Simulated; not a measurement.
# BaWN3: bonding charge in real space, part 3 of 3

For BaWN3 at its listed geometry, this session asks how the density differs from that of free atoms, which states sit where, how charge passes between sublattices, how compression changes the bonding charge and where an added electron goes.

DFT LDA, scalar-relativistic, plane waves, PAW.

## Step 8: Adding 0.25 electron a cell

A uniform background keeps the cell neutral, and the atoms stay fixed.

Contents of input.yaml:

```yaml
crystal:
  lattice:
    - [0.0, 3.93444, 0.0]
    - [-1.719545, 0.0, 6.345068]
    - [6.957056, -1.96722, 0.0]
  atoms:
    - { symbol: Ba, position: [0.60589, 0.31443, 0.21178] }
    - { symbol: Ba, position: [0.39411, 0.68557, 0.78822] }
    - { symbol: W, position: [0.83953, 0.12064, 0.67906] }
    - { symbol: W, position: [0.16047, 0.87936, 0.32094] }
    - { symbol: "N", position: [0.14583, 0.59805, 0.29166] }
    - { symbol: "N", position: [0.85417, 0.40195, 0.70834] }
    - { symbol: "N", position: [0.03347, 0.94476, 0.06694] }
    - { symbol: "N", position: [0.30943, 0.02302, 0.61886] }
    - { symbol: "N", position: [0.69057, 0.97698, 0.38114] }
    - { symbol: "N", position: [0.96653, 0.05524, 0.93306] }
total_charge: -0.25
basis:
  ecutwfc: 420
  fft_grid_basis: typed
kpoints:
  mp_grid: { grid: [8, 4, 8] }
hamiltonian:
  xc: lda
  pseudopotentials: { kind: paw }
scf:
  occupations: { method: gaussian, width: 0.05 }
output:
  forces: true
  stress: true
  eigenvalues: true
  bader: true
  write_density: true
  volumetric_format: npy
```

Started as:

```
$ dft run input.yaml --threads 2 --pin off --max-ram 4096MiB --backend cpu --events-out ev --progress --plain --runs-dir out
```

What it wrote:

```text
Warning: RAYON_NUM_THREADS=2 ignored (pool sized by the plan → 2); use --threads N
Engine: dft, aarch64-unknown-linux-gnu
Pseudopotentials: kind: paw
Pseudopotential: Ba, paw, valence charge 10, recommended cutoff 420 eV (normal), Ba.paw
Pseudopotential: W, paw, valence charge 14, recommended cutoff 420 eV (normal), W.paw
Pseudopotential: N, paw, valence charge 5, recommended cutoff 420 eV (normal), N.paw
Functional definition: SPW92
  exchange = slater_x
  correlation = pw_c
Crystal: 10 atoms, lattice volume = 173.678 Å³
Basis set: ecut = 420 eV, 3381 PW (Γ)
Bands: 50, of which v1, the nominal top of the filled ones, is band 39 counted from 1 (38 counted from 0)
Symmetry: 4 space group operations
Space group: C2/m (ITA 12), of the structure as read, at distance tolerance 5.6e-5 Å
k-points: 78 of 256
Non-local potential: Ba, projectors of the file, l = 0: 3, l = 1: 2, l = 2: 2, l = 3: 2
Non-local potential: W, projectors of the file, l = 0: 3, l = 1: 2, l = 2: 2, l = 3: 1
Non-local potential: N, projectors of the file, l = 0: 2, l = 1: 2, l = 2: 1
PAW form: soft (Blöchl's): semilocal exchange-correlation on the pseudo side does not see the compensation charge
PAW frozen core: Ba, regenerated for the run's functional, and the local potential with it (the file was generated under x = pbe(κ = 0.804, μ = 0.2195149727645171), c = pbe(β = 0.06672455060314922))
PAW frozen core: W, regenerated for the run's functional, and the local potential with it (the file was generated under x = pbe(κ = 0.804, μ = 0.2195149727645171), c = pbe(β = 0.06672455060314922))
PAW frozen core: N, regenerated for the run's functional, and the local potential with it (the file was generated under x = pbe(κ = 0.804, μ = 0.2195149727645171), c = pbe(β = 0.06672455060314922))
PAW one-centre angular grid: Ba, 194 points (default); XC on 64 Gauss nodes
PAW one-centre angular grid: W, 590 points (default); XC on 64 Gauss nodes
PAW one-centre angular grid: N, 110 points (default); XC on 64 Gauss nodes
Initial density: superposition of atomic densities (neutral atoms scaled as one to the charged cell's electrons: chi_scale 0, normalization atom), corrected by the library's trained network
Initial wavefunctions: pseudopotential atomic-orbital guess
Functional: x = slater, c = lda
SCF iter   1: F=—  HF=-34066.663794 eV  |F-HF|=—  |Δ(HF+E_count)|=         —  Δρ=1.19e-2  dr2=4.45e-1  ethr=1.77e-3  ⟨swp⟩=8.9  Hψ=18995  notcnv=0  defer=8
preconditioner: auto → LDOS  [metal: Δε(μ)=0.006 eV  Ē_g=10.648 eV  σ=0.050 eV  W_gap=0.06  n_scr=40 (ndim 8)  ℏωp=21.5 eV  f_vac=0.038  D(μ)=4.26/eV (n_scr^D=28)  β→1.0]
SCF iter   2: F=—  HF=-34066.608015 eV  |F-HF|=—  |Δ(HF+E_count)|=   5.58e-2  Δρ=1.04e-2  dr2=2.49e-1  ethr=5.68e-4  ⟨swp⟩=3.5  Hψ=7997  notcnv=0  defer=251
SCF iter   3: F=—  HF=-34066.562137 eV  |F-HF|=—  |Δ(HF+E_count)|=   4.59e-2  Δρ=2.63e-3  dr2=1.73e-2  ethr=3.18e-4  ⟨swp⟩=2.9  Hψ=5918  notcnv=0  defer=251
SCF iter   4: F=—  HF=-34066.559452 eV  |F-HF|=—  |Δ(HF+E_count)|=   2.68e-3  Δρ=5.47e-4  dr2=6.88e-4  ethr=2.21e-5  ⟨swp⟩=2.0  Hψ=7335  notcnv=0  defer=248
SCF iter   5: F=—  HF=-34066.559294 eV  |F-HF|=—  |Δ(HF+E_count)|=   1.58e-4  Δρ=2.15e-4  dr2=9.40e-5  ethr=8.79e-7  ⟨swp⟩=2.0  Hψ=6027  notcnv=0  defer=245
SCF iter   6: F=—  HF=-34066.559285 eV  |F-HF|=—  |Δ(HF+E_count)|=   8.85e-6  Δρ=8.57e-5  dr2=6.63e-6  ethr=1.20e-7  ⟨swp⟩=2.0  Hψ=5821  notcnv=0  defer=245
SCF iter   7: F=—  HF=-34066.559284 eV  |F-HF|=—  |Δ(HF+E_count)|=   8.35e-7  Δρ=2.81e-5  dr2=1.97e-6  ethr=8.47e-9  ⟨swp⟩=2.0  Hψ=6039  notcnv=0  defer=245
SCF iter   8: F=—  HF=-34066.559284 eV  |F-HF|=—  |Δ(HF+E_count)|=   2.82e-7  Δρ=7.21e-6  dr2=1.05e-7  ethr=2.51e-9  ⟨swp⟩=2.2  Hψ=5367  notcnv=0  defer=245
SCF iter   9: F=-34066.559284 eV  HF=-34066.559284 eV  |F-HF|=8.52e-9  |Δ(HF+E_count)|=   9.80e-9  Δρ=2.44e-6  dr2=1.08e-8  ethr=1.28e-10  ⟨swp⟩=12.2  Hψ=17653  notcnv=0
SCF 1 converged in 9 iterations: F = -34066.559284 eV  dr2 = 1.08e-8
SCF converged after 9 iterations
Free energy (F): -34066.559284 eV
Harris-Foulkes:  -34066.559284 eV  (|F-HF|=8.52e-9)
Internal energy: -34066.554743 eV  (E = F + TS)
E sigma→0 (E₀):  -34066.557013 eV
Entropy (-TS):   -0.004541 eV (-0.454 meV/atom)
Fermi energy:    10.856588 eV
--- Per-component energies (eV) ---
  E_band       = -555.984726
  E_kinetic    = 2012.203139
  E_local      = -5289.441945  (includes V_loc(G=0)·N_el)
  E_nonlocal   = 413.854635
  E_hartree    = 1981.798687
  E_xc         = -1217.145637
  E_vxc        = -1200.809959  (∫ρ·V_xc dr)
  E_paw        = -27441.084320  (= ΣΔE_a)
  E_vpaw       = -455.386234  (= ΣTr[D̂ρ^β])
  E_aug_tail   = 0.000427  (compensation charges beyond the density's cutoff)
  E_ewald      = -4528.351331
  E_core_change = 1.611601  (= ΣΔE_core)
  E_smearing   = -0.004541  (= −TS)
  E_closure    = 0.000000  (closes the sum)
  E_deformation_potential = -4.364740  (in the stress; not in F)
  Σ components = -34066.559284   (vs F -34066.559284, Δ=0.00e0)
--- Forces (eV/Å), atoms counted from 1 ---
  atom   1  Ba     0.07667938     0.00000000    -0.15720096
  atom   2  Ba    -0.07667938     0.00000000     0.15720096
  atom   3  W     -0.35621026     0.00000000     0.11944636
  atom   4  W      0.35621026     0.00000000    -0.11944636
  atom   5  N     -0.12732667     0.00000000     0.31133917
  atom   6  N      0.12732667     0.00000000    -0.31133917
  atom   7  N     -0.39018509     0.00000000     0.47657073
  atom   8  N     -0.14321996     0.00000000    -0.05219151
  atom   9  N      0.14321996     0.00000000     0.05219151
  atom  10  N      0.39018509     0.00000000    -0.47657073
  max |Σ_I F_I| component: 5.55e-17 eV/Å
--- Stress (GPa, compression-positive) ---
       -8.746790      -0.000000       0.388027
       -0.000000      -9.927409      -0.000000
        0.388028      -0.000000     -10.181051
  P = ⅓ Tr σ = -9.6184 GPa (-96.184 kbar)
--- Band table (eV; the first three rows and the last of 78) ---
  k-point 0: bands = ["-64.8410", "-64.8337", "-29.2824", "-29.2435", "-29.2166", "-29.1327", "-29.0743", "-29.0077", "-17.6069", "-17.5620", "-10.0304", "-5.2365", "-4.1668", "-3.9658", "-3.7412", "-2.9088", "-2.7470", "-2.5228", "-2.4747", "-2.1160", "-1.7981", "-1.3976", "2.2949", "3.8701", "3.9559", "3.9762", "4.6235", "5.0118", "6.0038", "6.2427", "6.4590", "6.6265", "6.6834", "7.0138", "7.5937", "8.3081", "8.3938", "8.4951", "9.4186", "10.7569", "11.2378", "11.8365", "12.0873", "12.4727", "12.8120", "12.9726", "13.3615", "13.3899", "13.9598", "14.0984"]
  k-point 1: bands = ["-64.8410", "-64.8337", "-29.2824", "-29.2436", "-29.2164", "-29.1328", "-29.0744", "-29.0077", "-17.6054", "-17.5634", "-10.0294", "-5.2575", "-4.1741", "-3.9638", "-3.7401", "-2.8916", "-2.7371", "-2.5287", "-2.4684", "-2.0889", "-1.8061", "-1.3941", "2.2651", "3.8478", "3.9442", "3.9905", "4.6321", "5.0347", "5.9756", "6.1920", "6.3954", "6.6847", "6.6927", "7.0701", "7.6173", "8.2557", "8.3137", "8.5497", "9.4735", "10.7691", "11.2801", "11.8450", "12.0532", "12.4909", "12.8187", "13.0778", "13.3667", "13.4762", "13.9298", "14.0661"]
  k-point 2: bands = ["-64.8410", "-64.8337", "-29.2824", "-29.2437", "-29.2161", "-29.1330", "-29.0744", "-29.0077", "-17.6012", "-17.5673", "-10.0270", "-5.3061", "-4.1901", "-3.9624", "-3.7357", "-2.8468", "-2.7196", "-2.5394", "-2.4568", "-2.0214", "-1.8260", "-1.3847", "2.1938", "3.8004", "3.9297", "4.0113", "4.6481", "5.0737", "5.9054", "6.0896", "6.3396", "6.7030", "6.7578", "7.1871", "7.6759", "8.1606", "8.1732", "8.6362", "9.5431", "10.7987", "11.3433", "11.9428", "12.0378", "12.5864", "12.8377", "13.2402", "13.3815", "13.6395", "13.8523", "14.0208"]
  k-point 77: bands = ["-64.8370", "-64.8370", "-29.2476", "-29.2475", "-29.2148", "-29.2138", "-29.0452", "-29.0451", "-17.5036", "-17.5031", "-10.0211", "-4.3461", "-4.2090", "-4.0887", "-4.0070", "-2.9227", "-2.7019", "-2.5473", "-2.3878", "-2.2852", "-2.1411", "-1.4897", "2.2948", "3.3024", "3.8004", "4.0342", "4.4615", "5.2585", "5.5177", "5.7550", "6.0586", "6.4998", "6.5865", "6.7924", "7.1750", "8.0750", "8.1945", "8.8486", "9.3257", "11.2507", "11.4046", "12.2914", "12.4246", "12.7473", "12.8088", "12.9711", "13.4468", "13.4591", "14.3193", "14.4083"]
--- Bader charges: 10 sites ---
  site symbol  charge [e]  shift [e]
     0     Ba      1.4353     0.0000
     1     Ba      1.4353     0.0000
     2      W      2.1951     0.0038
     3      W      2.1951     0.0038
     4      N     -1.3909     0.0027
     5      N     -1.3909     0.0027
     6      N     -0.9053     0.0011
     7      N     -1.4591     0.0000
     8      N     -1.4591     0.0000
     9      N     -0.9053     0.0011
  estimated error of the sums over rays = 2.8e-4 e
```

Run time: 2.4 min. Hardware: 2 threads of Arm Neoverse N1, shared host; peak memory 0.72 GiB.

Change of density for each electron added.

Density after less before, for each carrier, in a lattice plane of the grid's cell (edges 6.57 and 7.23 Å, at 0.146 of the third edge), which holds W and N.

Values in 10⁻³ per Å³, 12 rows by 10 columns:
```
 17.34  10.39   5.49   4.36   3.99   4.22   3.73   3.95   5.08   7.42
  4.09  14.79  17.05   5.67   7.49   7.88   4.68   4.02   3.32   3.42
 13.88  31.97   6.72   1.82  10.05   9.44   4.04   5.56   4.01   5.29
 11.92  -4.82  -1.76   1.63   6.94   6   4.29   4.48   4.54   7.85
  9   3.69   4.90   2.77   3.60   3.55   3.50   3.17   4.33   4.87
  1.14   3.52   3.12   2.26   2.62   3.74   4.57   3.09   2.93   4.89
 -9.90   1.53   2.64   2.30   3.62   7   7.58  -0.86   3.47  52.46
-20.15   1.24   2.93   2.88   5.75   7.66  -0.63  -2.12 -18.55   4.99
 -9.11   3.24   3.08   3.18   6.82   2.89   2.15  -6.45 -19.07  -9.81
 -1.17   3.99   2.60   3.16   5.93   8.06   6.67  -0.45   2.15  -2.17
 23.50   6.06   4.51   3.81   3.90   4.47   3.85   3.31   3.25  16.24
 24.75  18.57   6.98   3.91   2.83   2.71   2.83   3.91   6.98  18.57
```
Columns run along the first of these edges and rows up along the second, over one cell in 10 and 12 even steps from the bottom left corner. Atoms in the plane (fractional): W at (0.88, 0.32), N at (0.60, 0.29).

> On which atoms does the carrier sit?

In space (atomic cells sized by Bader volumes, not orbital character) the change of density that the added electron brings, screening included, divides as N about 50 %, W about 25 % and Ba about 25 %; this need not match the band edge's orbital character. Outside the cores it is densest at the edge of the W core regions. 

## Step 9: Outcome

What follows sums up all 3 parts.

| quantity | value |
| --- | --- |
| gap on the mesh | 1.05 eV |
| pressure | -9.1 GPa |
| Bader charges | Ba +1.46, W +2.24, N -1.45 to -0.89 e |
| the top of the valence band | N 2p (85 %) and W 5d (10 %) |
| the bottom of the conduction band | W 5d (75 %) and N 2p (25 %) |
| at 90 % volume | 8.2 GPa, gap 1.26 eV, Bader Ba +1.43, W +2.30, N -1.47 to -0.89 e |

What this shows: N–N (1.32 Å): Δρ is +0.42 e/Å³ at the midpoint, where it peaks: a build-up of bond charge, the mark of a shared pair. N–W (1.81 Å): Δρ is +0.21 e/Å³ at the midpoint. N–N goes from 1.32 to 1.28 Å with the volume, and the deformation density at its midpoint from +0.42 to +0.49 e/Å³. In space (atomic cells sized by Bader volumes, not orbital character) the change of density that the added electron brings, screening included, divides as N about 50 %, W about 25 % and Ba about 25 %; this need not match the band edge's orbital character. These runs have no spin-orbit coupling; with W it would split and shift bands.

The gaps are Kohn-Sham values of a semilocal functional, not quasiparticle or optical gaps. Such gaps usually fall short of the measured ones.
